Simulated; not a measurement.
# Li3Ag: energies, forces and stress near the listed structure, part 2 of 2

Aim: see how energy, forces, stress and gap of Li3Ag answer to moves of single atoms, random distortions, further strains and shifts. Nothing is relaxed unless a step says so.

DFT PBEsol, scalar-relativistic, plane waves, PAW.

**7. A distortion that keeps the symmetry**

Against the listed cell: strain xx, yy, zz, yz, xz, xy = +4.0, +4.0, +4.0, +0.0, +0.0, +0.0 %.

File input.yaml:

```yaml
crystal:
  lattice:
    - [0.0, 3.3308284875, 3.3308284875]
    - [3.3308284875, 0.0, 3.3308284875]
    - [3.3308284875, 3.3308284875, 0.0]
  atoms:
    - { symbol: Li, position: [0.25, 0.25, 0.25] }
    - { symbol: Li, position: [0.75, 0.75, 0.75] }
    - { symbol: Li, position: [0.5, 0.5, 0.5] }
    - { symbol: Ag, position: [0.0, 0.0, 0.0] }
basis:
  ecutwfc: 420
kpoints:
  mp_grid: { grid: [12, 12, 12] }
hamiltonian:
  xc: pbesol
scf:
  occupations: { method: gaussian, width: 0.1 }
output:
  forces: true
  stress: true
  eigenvalues: true
  write_density: true
  write_potential: true
  elf: true
  volumetric_format: npy
```

Launch:

```
dft run input.yaml --threads 1 --pin off --max-ram 1331MiB --backend cpu --events-out ev --progress --plain --runs-dir out
```

Log:

```text
Warning: RAYON_NUM_THREADS=1 ignored (pool sized by the plan → 1); use --threads N
Engine: dft, aarch64-unknown-linux-gnu
Pseudopotentials: kind: paw
Pseudopotential: Li, paw, valence charge 3, recommended cutoff 420 eV (normal), Li.paw
Pseudopotential: Ag, paw, valence charge 19, recommended cutoff 420 eV (normal), Ag.paw
Functional definition: PBEsol
  exchange = pbesol_x
  correlation = pbesol_c
Crystal: 4 atoms, lattice volume = 73.907 Å³
Basis set: ecut = 420 eV, 1459 PW (Γ), exchange–correlation on 64×64×64 points (8 copies of the dense FFT grid, shifted against one another)
Bands: 18, of which v1, the nominal top of the filled ones, is band 14 counted from 1 (13 counted from 0)
Symmetry: 48 space group operations
Space group: Fm-3m (ITA 225), of the structure as read, at distance tolerance 4.2e-5 Å
k-points: 72 of 1728
Non-local potential: Li, projectors of the file, l = 0: 3, l = 1: 2, l = 2: 1
Non-local potential: Ag, projectors of the file, l = 0: 3, l = 1: 2, l = 2: 2, l = 3: 1
PAW form: soft (Blöchl's): semilocal exchange-correlation on the pseudo side does not see the compensation charge
PAW frozen core: Ag, regenerated for the run's functional, and the local potential with it (the file was generated under x = pbe(κ = 0.804, μ = 0.2195149727645171), c = pbe(β = 0.06672455060314922))
PAW one-centre angular grid: Li, 110 points (default); XC on 64 Gauss nodes
PAW one-centre angular grid: Ag, 590 points (default); XC on 64 Gauss nodes
Initial density: superposition of atomic densities (neutral atoms: chi_scale 0, normalization atom), corrected by the library's trained network
Initial wavefunctions: pseudopotential atomic-orbital guess
Functional: x = pbesol(κ = 0.804, μ = 0.12345679012345678), c = pbesol(β = 0.046)
SCF iter   1: F=—  HF=-8131.672706 eV  |F-HF|=—  |Δ(HF+E_count)|=         —  Δρ=4.16e-3  dr2=1.08e-2  ethr=1.77e-3  ⟨swp⟩=3.3  Hψ=5161  notcnv=0
preconditioner: auto → Kerker (q_TF=auto, 2.321 Å⁻¹)  [metal: Δε(μ)=0.054 eV  Ē_g=6.660 eV  σ=0.100 eV  W_gap=0.29  n_scr=14 (ndim 8)  ℏωp=16.2 eV  f_vac=0.000  D(μ)=1.72/eV (n_scr^D=14)]
SCF iter   2: F=—  HF=-8131.668941 eV  |F-HF|=—  |Δ(HF+E_count)|=   3.76e-3  Δρ=1.12e-3  dr2=5.92e-4  ethr=3.86e-5  ⟨swp⟩=2.3  Hψ=2605  notcnv=0
SCF iter   3: F=—  HF=-8131.668558 eV  |F-HF|=—  |Δ(HF+E_count)|=   3.84e-4  Δρ=5.43e-4  dr2=2.42e-4  ethr=2.11e-6  ⟨swp⟩=2.0  Hψ=1523  notcnv=0
SCF iter   4: F=—  HF=-8131.668473 eV  |F-HF|=—  |Δ(HF+E_count)|=   8.47e-5  Δρ=1.67e-4  dr2=5.55e-5  ethr=8.63e-7  ⟨swp⟩=2.0  Hψ=1837  notcnv=0
SCF iter   5: F=—  HF=-8131.668433 eV  |F-HF|=—  |Δ(HF+E_count)|=   3.99e-5  Δρ=4.05e-5  dr2=1.48e-6  ethr=1.98e-7  ⟨swp⟩=2.0  Hψ=1440  notcnv=0
SCF iter   6: F=—  HF=-8131.668433 eV  |F-HF|=—  |Δ(HF+E_count)|=   2.08e-7  Δρ=9.71e-6  dr2=1.55e-7  ethr=5.28e-9  ⟨swp⟩=2.2  Hψ=1741  notcnv=0
SCF iter   7: F=-8131.668433 eV  HF=-8131.668433 eV  |F-HF|=3.12e-9  |Δ(HF+E_count)|=   3.69e-8  Δρ=2.76e-6  dr2=9.92e-9  ethr=3.57e-10  ⟨swp⟩=7.7  Hψ=6624  notcnv=0
SCF 1 converged in 7 iterations: F = -8131.668433 eV  dr2 = 9.92e-9
SCF converged after 7 iterations
Free energy (F): -8131.668433 eV
Harris-Foulkes:  -8131.668433 eV  (|F-HF|=3.12e-9)
Internal energy: -8131.659841 eV  (E = F + TS)
E sigma→0 (E₀):  -8131.664137 eV
Entropy (-TS):   -0.008592 eV (-2.148 meV/atom)
Fermi energy:    4.852990 eV
--- Per-component energies (eV) ---
  E_band       = -707.321600
  E_kinetic    = 590.782680
  E_local      = -4021.828247  (includes V_loc(G=0)·N_el)
  E_nonlocal   = -17.750360
  E_hartree    = 1730.306176
  E_xc         = -213.327940
  E_vxc        = -272.711080  (∫ρ·V_xc dr)
  E_paw        = -3893.247549  (= ΣΔE_a)
  E_vpaw       = -446.427477  (= ΣTr[D̂ρ^β])
  E_aug_tail   = 0.000354  (compensation charges beyond the density's cutoff)
  E_ewald      = -2306.917695
  E_core_change = 0.322739  (= ΣΔE_core)
  E_smearing   = -0.008592  (= −TS)
  E_closure    = 0.000000  (closes the sum)
  Σ components = -8131.668433   (vs F -8131.668433, Δ=0.00e0)
--- Forces (eV/Å), atoms counted from 1 ---
  atom   1  Li     0.00000000     0.00000000     0.00000000
  atom   2  Li     0.00000000     0.00000000     0.00000000
  atom   3  Li     0.00000000    -0.00000000     0.00000000
  atom   4  Ag    -0.00000000    -0.00000000    -0.00000000
  max |Σ_I F_I| component: 4.63e-18 eV/Å
--- Stress (GPa, compression-positive) ---
       -2.829386      -0.000000      -0.000000
       -0.000000      -2.829386       0.000000
       -0.000000       0.000000      -2.829386
  P = ⅓ Tr σ = -2.8294 GPa (-28.294 kbar)
--- Band table (eV; the first three rows and the last of 72) ---
  k-point 0: bands = ["-87.1033", "-50.5924", "-50.5924", "-50.5924", "-41.2016", "-40.7829", "-40.7762", "0.0581", "0.3477", "0.3477", "0.3477", "0.5347", "0.5347", "8.5168", "8.5168", "8.5168", "9.4035", "9.4035"]
  k-point 1: bands = ["-87.1033", "-50.5924", "-50.5924", "-50.5924", "-41.2016", "-40.7828", "-40.7763", "0.1147", "0.3511", "0.3548", "0.3548", "0.5316", "0.5316", "7.6474", "8.3039", "8.3039", "9.7308", "9.7308"]
  k-point 2: bands = ["-87.1033", "-50.5924", "-50.5924", "-50.5924", "-41.2015", "-40.7825", "-40.7767", "0.2498", "0.3712", "0.3712", "0.3960", "0.5266", "0.5266", "6.4513", "7.9966", "7.9966", "9.9509", "9.9509"]
  k-point 71: bands = ["-87.1033", "-50.5925", "-50.5925", "-50.5924", "-41.2009", "-40.7798", "-40.7798", "0.3647", "0.4359", "0.4359", "0.5148", "0.5694", "2.6445", "4.2433", "4.2433", "4.5663", "9.9953", "11.2005"]
```

Run time: 7.2 s. Hardware: 1 thread of an Arm CPU, shared host; peak memory 0.36 GiB.

Axes a, b and c in the maps are those of this run's conventional cell (a, b, c = 6.662, 6.662, 6.662 Å).

Density in a lattice plane of the grid's cell (edges 6.66 and 6.66 Å, at 0.000 of the third edge), which holds Li and Ag.

Values in e/Å³, 12 rows by 12 columns:
```
 7.09  2.28  0.26  0.08  0.06  0.09  0.75  0.09  0.05  0.08  0.25  2.28
 0.43  0.26  0.11  0.07  0.06  0.06  0.06  0.05  0.06  0.07  0.11  0.25
 0.10  0.08  0.07  0.06  0.07  0.08  0.10  0.08  0.07  0.06  0.07  0.08
 0.06  0.06  0.06  0.07  0.11  0.26  0.43  0.25  0.11  0.07  0.06  0.05
 0.75  0.09  0.06  0.08  0.26  2.28  7.09  2.28  0.25  0.08  0.05  0.09
 9.44  0.75  0.06  0.10  0.43  7.09 21.17  7.09  0.43  0.10  0.06  0.75
 0.75  0.09  0.05  0.08  0.25  2.28  7.09  2.28  0.26  0.08  0.06  0.09
 0.06  0.05  0.06  0.07  0.11  0.25  0.43  0.26  0.11  0.07  0.06  0.06
 0.10  0.08  0.07  0.06  0.07  0.08  0.10  0.08  0.07  0.06  0.07  0.08
 0.43  0.25  0.11  0.07  0.06  0.05  0.06  0.06  0.06  0.07  0.11  0.26
 7.09  2.28  0.25  0.08  0.05  0.09  0.75  0.09  0.06  0.08  0.26  2.28
21.17  7.09  0.43  0.10  0.06  0.75  9.44  0.75  0.06  0.10  0.43  7.09
```
Columns run along the first of these edges and rows up along the second, over one cell in 12 and 12 even steps from the bottom left corner. Atoms in the plane (fractional): Li at (0.00, 0.50), Li at (0.50, 0.00), Ag at (0.00, 0.00), Ag at (0.50, 0.50).

ELF in the same plane.

Ten even steps from ' ' (0.02) to '@' (1.00):
```
##**++--::::--==::  ..##@@##..  ::----::::--++**
====--::::::--==--..    ..      --==--::::::--==
::::::::::----------..      ..----------::::::::
::::::::----------------------------------::::::
------------------------------------------------
------------------::::::::::::::----------------
    ..----------::::::::::::::::::----------..  
..    ..--==--::::::--======--::::::--==--      
@@##..  ::==--::::--++**##**++--::::----::  ..##
@@@@--  ..----::::--++##%%##++--::::----..  --@@
@@##..  ::----::::--++**##**++--::::--==::  ..##
..      --==--::::::--======--::::::--==--..    
    ..----------::::::::::::::::::----------..  
------------------::::::::::::::----------------
------------------------------------------------
::::::::----------------------------------::::::
::::::::::----------..      ..----------::::::::
====--::::::--==--      ..    ..--==--::::::--==
##**++--::::----::  ..##@@##..  ::==--::::--++**
%%##++--::::----..  --@@@@@@--  ..----::::--++##
```
Columns run along the first of these edges and rows up along the second, over one cell in 24 and 20 even steps from the bottom left corner. Atoms in the plane (fractional): Li at (0.00, 0.50), Li at (0.50, 0.00), Ag at (0.00, 0.00), Ag at (0.50, 0.50).

Both are smooth fields of the valence electrons: close to the nuclei they are not physical.

**8. A change within a subgroup**

Against the listed cell: strain xx, yy, zz, yz, xz, xy = +4.0, +4.0, +4.0, +1.0, -1.0, -1.0 %; atoms moved by 0.25 Å root mean square, at most 0.35 Å.

File input.yaml:

```yaml
crystal:
  lattice:
    - [-0.064039, 3.360894798, 3.360894798]
    - [3.296855798, 0.0, 3.296855798]
    - [3.296855798, 3.296855798, 0.0]
  atoms:
    - { symbol: Li, position: [0.1543750784, 0.2818749739, 0.2818749739] }
    - { symbol: Li, position: [0.8456249216, 0.7181250261, 0.7181250261] }
    - { symbol: Li, position: [0.5, 0.5, 0.5] }
    - { symbol: Ag, position: [0.0, 0.0, 0.0] }
basis:
  ecutwfc: 420
kpoints:
  mp_grid: { grid: [10, 9, 9] }
hamiltonian:
  xc: pbesol
scf:
  occupations: { method: gaussian, width: 0.1 }
output:
  forces: true
  stress: true
  eigenvalues: true
```

Launch:

```
dft run input.yaml --threads 1 --pin off --max-ram 1331MiB --backend cpu --events-out ev --progress --plain --runs-dir out
```

Log:

```text
Warning: crystal.symmetry: narrowed to the stabiliser of the k-point mesh — unitary ops 12 → 4; excluded 8 operations that carry a point of the 10×9×9 mesh (shift [0, 0, 0]) off the mesh (the run samples exactly the mesh kpoints.mp_grid names, as under crystal.symmetry.detect: false, and its converged state has the mesh's symmetry, not the crystal's; ε∞, the Born charges and the force constants of a linear response (`dielectric:` by the response, `phonons.method: dfpt`) are averaged over those of the crystal's operations that the state keeps within a tolerance, where `mesh_tensors`, `unaveraged_element` or `gamma_mean_max_change_ev_ang2` stands beside them; a row that `dielectric.field_direction` solves alone is averaged likewise, with nothing beside; a Γ-centred mesh of equal divisions is mapped onto itself by every operation and keeps the whole group, as does a half-shifted one under kpoints.further_shifts: images)
Warning: RAYON_NUM_THREADS=1 ignored (pool sized by the plan → 1); use --threads N
[... 7 set-up lines as earlier in the session ...]
Crystal: 4 atoms, lattice volume = 73.757 Å³
Basis set: ecut = 420 eV, 1435 PW (Γ), exchange–correlation on 64×64×64 points (8 copies of the dense FFT grid, shifted against one another)
Bands: 18, of which v1, the nominal top of the filled ones, is band 14 counted from 1 (13 counted from 0)
[... 1 set-up line as earlier in the session ...]
k-points: 230 of 810
[... 9 set-up lines as earlier in the session ...]
SCF iter   1: F=—  HF=-8131.402264 eV  |F-HF|=—  |Δ(HF+E_count)|=         —  Δρ=3.95e-3  dr2=9.13e-3  ethr=1.77e-3  ⟨swp⟩=3.2  Hψ=16397  notcnv=0
preconditioner: auto → Kerker (q_TF=auto, 2.322 Å⁻¹)  [metal: Δε(μ)=0.004 eV  Ē_g=6.650 eV  σ=0.100 eV  W_gap=0.02  n_scr=14 (ndim 8)  ℏωp=16.2 eV  f_vac=0.000  D(μ)=1.52/eV (n_scr^D=14)]
SCF iter   2: F=—  HF=-8131.398872 eV  |F-HF|=—  |Δ(HF+E_count)|=   3.39e-3  Δρ=1.18e-3  dr2=8.21e-4  ethr=3.26e-5  ⟨swp⟩=2.4  Hψ=8709  notcnv=0
SCF iter   3: F=—  HF=-8131.398435 eV  |F-HF|=—  |Δ(HF+E_count)|=   4.37e-4  Δρ=5.79e-4  dr2=3.23e-4  ethr=2.93e-6  ⟨swp⟩=2.0  Hψ=4812  notcnv=0
Error: SIGTERM received: cancelled by the caller after 3 completed SCF iterations
```

It took 6.7 s on 1 thread of an Arm CPU, shared host.

The run hit its time limit, so its numbers aren't used.

**9. Summary of results**

What follows sums up all 2 parts.

| step | case | energy (meV/atom) | pressure (GPa) | largest force (eV/Å) | gap on the mesh (eV) |
| --- | --- | --- | --- | --- | --- |
| 2 | a distortion of lower symmetry | +0.0 | 0.5 | 0.00 | 0.00 |
| 4 | random moves and strain, cell strained | +13.8 | -2.1 | 0.17 | 0.00 |
| 5 | a change within a subgroup | +167.9 | 6.2 | 1.67 | 0.00 |
| 6 | a single atom displaced | timeout |  |  |  |
| 7 | a distortion that keeps the symmetry | +21.9* | -2.8 | 0.00 | 0.00 |
| 8 | a change within a subgroup | timeout |  |  |  |

Energies are counted from step 2, with the smearing taken to zero; a star marks another k mesh, which can shift energies by itself, so starred rows don't rank against the others. A gap of 0.00 means none on the mesh at this level.

**Reading.** Among the distorted cells of the listed formula and level the largest force, 1.67 eV/Å, acts on Ag4 in step 5. The pressure is 6.2 GPa in the smallest cell and -2.8 GPa in the largest; between them shape and moved atoms count too. The distorted cells of the listed formula and level show no gap on the mesh.
